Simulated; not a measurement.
# CoN (triplet): B3LYP, wB97M-V, B2PLYP over vertical spin and charge gaps, def2-QZVPP

How well do these functionals follow the top wave-function level for CoN (triplet) over vertical spin and charge gaps?

The runs use an electronic-structure code, Gaussian basis; def2-QZVPP, all electrons in the functionals, frozen cores in the correlation of double hybrids and RPA.

To be run: B3LYP, wB97M-V, B2PLYP, at charge 0, triplet; charge 0, singlet; charge 0, quintet; charge 1, doublet; charge 1, quartet.

2 further runs of the same task are left out: 2 set aside as unsound or not needed.

### Step 1. The system

The geometry is a PBE0/def2-TZVP stationary point (not a proven minimum).

2 atoms, charge 0, spin multiplicity 3.

Atoms are counted from 1 here; the program's logs count them from 0.

Bond lengths: Co1–N2 1.662 Å.

No dispersion term is added; wB97M-V holds VV10 nonlocal correlation. B3LYP takes the VWN-RPA correlation.

The geometry shown and the zero of energy belong to the point charge 0, triplet. The yardstick, UCCSD(T), and other wave-function levels (R restricted, U unrestricted, valence and pair active spaces) come from earlier runs.

### Step 2. B3LYP, charge 0, triplet

File in.yaml:

```yaml
crystal:
  periodic: [false, false, false]
  atoms:
    - {symbol: Co, position_ang: [0.000000, 0.000000, 0.000000]}
    - {symbol: N, position_ang: [0.000000, 0.000000, 1.662400]}
basis:
  gaussian: {orbitals: "def2-QZVPP.json"}
magnetization: {spin_polarized: true, initial_magnetization: 2}
hamiltonian: {xc: {name: B3LYP}}
```

Launch:

```sh
> dft run in.yaml --threads 2 --pin off --events-out ev --progress --plain --max-ram 24576MiB --backend cuda --devices 0, --max-vram 18GiB
```

Log, cut to the lines that bear on the results:

```text
Functional definition: B3LYP
  name "B3LYP"
  cite "Stephens, Devlin, Chabalowski & Frisch, J. Phys. Chem. 98, 11623 (1994) doi:10.1021/j100096a001"
  cite "Becke, Phys. Rev. A 38, 3098 (1988) doi:10.1103/PhysRevA.38.3098"
  cite "Lee, Yang & Parr, Phys. Rev. B 37, 785 (1988) doi:10.1103/PhysRevB.37.785"
  cite "Vosko, Wilk & Nusair, Can. J. Phys. 58, 1200 (1980) doi:10.1139/p80-159"
[...]
799 factors; their error is unknown
[...]
mean field -39115.94669819 eV, -1437.4845274176 hartree, gradient 6.3e-6 eV, S^2 2.589459; 19 other end points of the search recorded, 0 dependent functions left out
reference -39115.94688686 eV, -1437.4845343511 hartree; 18, 16 occupied and 139, 141 virtual orbitals, 799 factors
Total energy: -39115.94688686 eV, -1437.4845343511 hartree
```

It took 59 s on 1 × H100 (card shared with other runs) with 2 threads of AMD EPYC 7R13, shared host; peak host memory 0.83 GiB.

From the report: ⟨S²⟩ of the determinant 2.589 (pure triplet: 2.00). The determinant is far from a pure spin state, so its energy mixes those of several spin states (harmless only where they are near-degenerate, as at dissociation).

### Step 3. B3LYP, charge 0, singlet

in.yaml, as its differences from that of step 2:

```diff
@@ -7,3 +7,3 @@
   gaussian: {orbitals: "def2-QZVPP.json"}
-magnetization: {spin_polarized: true, initial_magnetization: 2}
+magnetization: {spin_polarized: true, initial_magnetization: 0}
 hamiltonian: {xc: {name: B3LYP}}
```

Same command.

Log, cut to the lines that bear on the results:

```text
Functional definition: B3LYP
  name "B3LYP"
  cite "Stephens, Devlin, Chabalowski & Frisch, J. Phys. Chem. 98, 11623 (1994) doi:10.1021/j100096a001"
  cite "Becke, Phys. Rev. A 38, 3098 (1988) doi:10.1103/PhysRevA.38.3098"
  cite "Lee, Yang & Parr, Phys. Rev. B 37, 785 (1988) doi:10.1103/PhysRevB.37.785"
  cite "Vosko, Wilk & Nusair, Can. J. Phys. 58, 1200 (1980) doi:10.1139/p80-159"
[...]
799 factors; their error is unknown
[...]
mean field -39116.03357024 eV, -1437.4877199063 hartree, gradient 4.7e-6 eV, S^2 1.534388; 13 other end points of the search recorded, 0 dependent functions left out
reference -39116.03375642 eV, -1437.4877267484 hartree; 17, 17 occupied and 140, 140 virtual orbitals, 799 factors
Total energy: -39116.03375642 eV, -1437.4877267484 hartree
```

It took 12 s on 1 × H100 (card shared with other runs) with 2 threads of AMD EPYC 7R13, shared host; peak host memory 0.83 GiB.

From the report: ⟨S²⟩ of the determinant 1.534 (pure singlet: 0.00). The determinant is far from a pure spin state, so its energy mixes those of several spin states (harmless only where they are near-degenerate, as at dissociation).

From charge 0, triplet: -8.4 kJ/mol.

### Step 4. B3LYP, charge 0, quintet

in.yaml, as its differences from that of step 3:

```diff
@@ -7,3 +7,3 @@
   gaussian: {orbitals: "def2-QZVPP.json"}
-magnetization: {spin_polarized: true, initial_magnetization: 0}
+magnetization: {spin_polarized: true, initial_magnetization: 4}
 hamiltonian: {xc: {name: B3LYP}}
```

Launched as before.

Log, cut to the lines that bear on the results:

```text
Functional definition: B3LYP
  name "B3LYP"
  cite "Stephens, Devlin, Chabalowski & Frisch, J. Phys. Chem. 98, 11623 (1994) doi:10.1021/j100096a001"
  cite "Becke, Phys. Rev. A 38, 3098 (1988) doi:10.1103/PhysRevA.38.3098"
  cite "Lee, Yang & Parr, Phys. Rev. B 37, 785 (1988) doi:10.1103/PhysRevB.37.785"
  cite "Vosko, Wilk & Nusair, Can. J. Phys. 58, 1200 (1980) doi:10.1139/p80-159"
[...]
799 factors; their error is unknown
[...]
mean field -39116.29133528 eV, -1437.4971925970 hartree, gradient 1.9e-5 eV, S^2 6.029459; 2 other end points of the search recorded, 0 dependent functions left out
reference -39116.29153256 eV, -1437.4971998469 hartree; 19, 15 occupied and 138, 142 virtual orbitals, 799 factors
Total energy: -39116.29153256 eV, -1437.4971998469 hartree
```

Wall time 7 s (1 × H100 (card shared with other runs) with 2 threads of AMD EPYC 7R13, shared host); peak host memory 0.83 GiB.

From the report: ⟨S²⟩ of the determinant 6.029 (pure quintet: 6.00).

From charge 0, triplet: -33.3 kJ/mol.

### Step 5. B3LYP, charge 1, doublet

in.yaml, as its differences from that of step 4:

```diff
@@ -7,3 +7,4 @@
   gaussian: {orbitals: "def2-QZVPP.json"}
-magnetization: {spin_polarized: true, initial_magnetization: 4}
+total_charge: 1
+magnetization: {spin_polarized: true, initial_magnetization: 1}
 hamiltonian: {xc: {name: B3LYP}}
```

Launched as before.

Log, cut to the lines that bear on the results:

```text
Functional definition: B3LYP
  name "B3LYP"
  cite "Stephens, Devlin, Chabalowski & Frisch, J. Phys. Chem. 98, 11623 (1994) doi:10.1021/j100096a001"
  cite "Becke, Phys. Rev. A 38, 3098 (1988) doi:10.1103/PhysRevA.38.3098"
  cite "Lee, Yang & Parr, Phys. Rev. B 37, 785 (1988) doi:10.1103/PhysRevB.37.785"
  cite "Vosko, Wilk & Nusair, Can. J. Phys. 58, 1200 (1980) doi:10.1139/p80-159"
[...]
799 factors; their error is unknown
[...]
mean field -39107.44426221 eV, -1437.1720686584 hartree, gradient 3.3e-6 eV, S^2 2.233211; 26 other end points of the search recorded, 0 dependent functions left out
reference -39107.44445180 eV, -1437.1720756256 hartree; 17, 16 occupied and 140, 141 virtual orbitals, 799 factors
Total energy: -39107.44445180 eV, -1437.1720756256 hartree
```

It took 37 s on 1 × H100 (card shared with other runs) with 2 threads of AMD EPYC 7R13, shared host; peak host memory 0.84 GiB.

From the report: ⟨S²⟩ of the determinant 2.233 (pure doublet: 0.75). The determinant is far from a pure spin state, so its energy mixes those of several spin states (harmless only where they are near-degenerate, as at dissociation).

From charge 0, triplet: +820.4 kJ/mol.

### Step 6. B3LYP, charge 1, quartet

in.yaml, as its differences from that of step 5:

```diff
@@ -8,3 +8,3 @@
 total_charge: 1
-magnetization: {spin_polarized: true, initial_magnetization: 1}
+magnetization: {spin_polarized: true, initial_magnetization: 3}
 hamiltonian: {xc: {name: B3LYP}}
```

Same command.

Log, cut to the lines that bear on the results:

```text
Functional definition: B3LYP
  name "B3LYP"
  cite "Stephens, Devlin, Chabalowski & Frisch, J. Phys. Chem. 98, 11623 (1994) doi:10.1021/j100096a001"
  cite "Becke, Phys. Rev. A 38, 3098 (1988) doi:10.1103/PhysRevA.38.3098"
  cite "Lee, Yang & Parr, Phys. Rev. B 37, 785 (1988) doi:10.1103/PhysRevB.37.785"
  cite "Vosko, Wilk & Nusair, Can. J. Phys. 58, 1200 (1980) doi:10.1139/p80-159"
[...]
799 factors; their error is unknown
[...]
mean field -39107.29235129 eV, -1437.1664860351 hartree, gradient 7.0e-6 eV, S^2 4.161001; 7 other end points of the search recorded, 0 dependent functions left out
reference -39107.29254244 eV, -1437.1664930599 hartree; 18, 15 occupied and 139, 142 virtual orbitals, 799 factors
Total energy: -39107.29254244 eV, -1437.1664930599 hartree
```

Run time: 10 s. Hardware: 1 × H100 (card shared with other runs) with 2 threads of AMD EPYC 7R13, shared host; peak host memory 0.83 GiB.

From the report: ⟨S²⟩ of the determinant 4.161 (pure quartet: 3.75).

From charge 0, triplet: +835.0 kJ/mol.

### Step 7. wB97M-V, charge 0, triplet

File in.yaml:

```yaml
crystal:
  periodic: [false, false, false]
  atoms:
    - {symbol: Co, position_ang: [0.000000, 0.000000, 0.000000]}
    - {symbol: N, position_ang: [0.000000, 0.000000, 1.662400]}
basis:
  gaussian: {orbitals: "def2-QZVPP.json"}
magnetization: {spin_polarized: true, initial_magnetization: 2}
hamiltonian: {xc: {name: wB97M-V}}
output: {orbitals: {seedname: orbitals}}
```

The command is unchanged.

Log, cut to the lines that bear on the results:

```text
Functional definition: wB97M-V
  name "wB97M-V"
  cite "Mardirossian & Head-Gordon, J. Chem. Phys. 144, 214110 (2016) doi:10.1063/1.4952647"
  cite "Becke, J. Chem. Phys. 107, 8554 (1997) doi:10.1063/1.475007"
  cite "Vydrov & Van Voorhis, J. Chem. Phys. 133, 244103 (2010) doi:10.1063/1.3521275"
  # Of w^i u^j: cxij and so on, Table III.
[...]
  gx(w, u) = 1 - cx + cx01*u + cx10*w
  gss(w, u) = css00 + css04*u^4 + css10*w + css20*w^2 + css43*w^4*u^3
  gos(w, u) = cos00 + cos10*w + (cos20 + cos21*u)*w^2 + (cos60 + cos61*u)*w^6
[...]
      + integral(e_c_pw_mod_opposite_spin*gos(b97_w_opposite, b97_u_opposite)) + vv10(b, c)
768 factors; their error is unknown
127 factors; integrals over basis functions are off by at most 1.1e-4 eV
[...]
mean field -39111.76352086 eV, -1437.3307984862 hartree, gradient 3.5e-6 eV, S^2 2.632410; 11 other end points of the search recorded, 0 dependent functions left out
reference -39111.76356696 eV, -1437.3308001802 hartree; 18, 16 occupied and 139, 141 virtual orbitals, 768 factors
Total energy: -39111.76356696 eV, -1437.3308001802 hartree
```

Wall time 62 s (1 × H100 (card shared with other runs) with 2 threads of AMD EPYC 7R13, shared host); peak host memory 0.91 GiB.

From the report: ⟨S²⟩ of the determinant 2.632 (pure triplet: 2.00). The determinant is far from a pure spin state, so its energy mixes those of several spin states (harmless only where they are near-degenerate, as at dissociation).

### Step 8. wB97M-V, charge 0, singlet

in.yaml, as its differences from that of step 7:

```diff
@@ -7,3 +7,3 @@
   gaussian: {orbitals: "def2-QZVPP.json"}
-magnetization: {spin_polarized: true, initial_magnetization: 2}
+magnetization: {spin_polarized: true, initial_magnetization: 0}
 hamiltonian: {xc: {name: wB97M-V}}
```

Same command.

Log, cut to the lines that bear on the results:

```text
Functional definition: wB97M-V
  name "wB97M-V"
  cite "Mardirossian & Head-Gordon, J. Chem. Phys. 144, 214110 (2016) doi:10.1063/1.4952647"
  cite "Becke, J. Chem. Phys. 107, 8554 (1997) doi:10.1063/1.475007"
  cite "Vydrov & Van Voorhis, J. Chem. Phys. 133, 244103 (2010) doi:10.1063/1.3521275"
  # Of w^i u^j: cxij and so on, Table III.
[...]
  gx(w, u) = 1 - cx + cx01*u + cx10*w
  gss(w, u) = css00 + css04*u^4 + css10*w + css20*w^2 + css43*w^4*u^3
  gos(w, u) = cos00 + cos10*w + (cos20 + cos21*u)*w^2 + (cos60 + cos61*u)*w^6
[...]
      + integral(e_c_pw_mod_opposite_spin*gos(b97_w_opposite, b97_u_opposite)) + vv10(b, c)
768 factors; their error is unknown
127 factors; integrals over basis functions are off by at most 1.1e-4 eV
[...]
mean field -39112.01715113 eV, -1437.3401192267 hartree, gradient 7.8e-6 eV, S^2 1.622397; 15 other end points of the search recorded, 0 dependent functions left out
reference -39112.01719608 eV, -1437.3401208785 hartree; 17, 17 occupied and 140, 140 virtual orbitals, 768 factors
Total energy: -39112.01719608 eV, -1437.3401208785 hartree
```

It took 22 s on 1 × H100 (card shared with other runs) with 2 threads of AMD EPYC 7R13, shared host; peak host memory 0.91 GiB.

From the report: ⟨S²⟩ of the determinant 1.622 (pure singlet: 0.00). The determinant is far from a pure spin state, so its energy mixes those of several spin states (harmless only where they are near-degenerate, as at dissociation).

From charge 0, triplet: -24.5 kJ/mol.

### Step 9. wB97M-V, charge 0, quintet

in.yaml, as its differences from that of step 8:

```diff
@@ -7,3 +7,3 @@
   gaussian: {orbitals: "def2-QZVPP.json"}
-magnetization: {spin_polarized: true, initial_magnetization: 0}
+magnetization: {spin_polarized: true, initial_magnetization: 4}
 hamiltonian: {xc: {name: wB97M-V}}
```

Launched as before.

Log, cut to the lines that bear on the results:

```text
Functional definition: wB97M-V
  name "wB97M-V"
  cite "Mardirossian & Head-Gordon, J. Chem. Phys. 144, 214110 (2016) doi:10.1063/1.4952647"
  cite "Becke, J. Chem. Phys. 107, 8554 (1997) doi:10.1063/1.475007"
  cite "Vydrov & Van Voorhis, J. Chem. Phys. 133, 244103 (2010) doi:10.1063/1.3521275"
  # Of w^i u^j: cxij and so on, Table III.
[...]
  gx(w, u) = 1 - cx + cx01*u + cx10*w
  gss(w, u) = css00 + css04*u^4 + css10*w + css20*w^2 + css43*w^4*u^3
  gos(w, u) = cos00 + cos10*w + (cos20 + cos21*u)*w^2 + (cos60 + cos61*u)*w^6
[...]
      + integral(e_c_pw_mod_opposite_spin*gos(b97_w_opposite, b97_u_opposite)) + vv10(b, c)
768 factors; their error is unknown
127 factors; integrals over basis functions are off by at most 1.1e-4 eV
[...]
mean field -39112.07175041 eV, -1437.3421257132 hartree, gradient 2.9e-5 eV, S^2 6.021546; 2 other end points of the search recorded, 0 dependent functions left out
reference -39112.07179973 eV, -1437.3421275258 hartree; 19, 15 occupied and 138, 142 virtual orbitals, 768 factors
Total energy: -39112.07179973 eV, -1437.3421275258 hartree
```

Run time: 8 s. Hardware: 1 × H100 (card shared with other runs) with 2 threads of AMD EPYC 7R13, shared host; peak host memory 0.92 GiB.

From the report: ⟨S²⟩ of the determinant 6.022 (pure quintet: 6.00).

From charge 0, triplet: -29.7 kJ/mol.

[end of part 1 of 2]
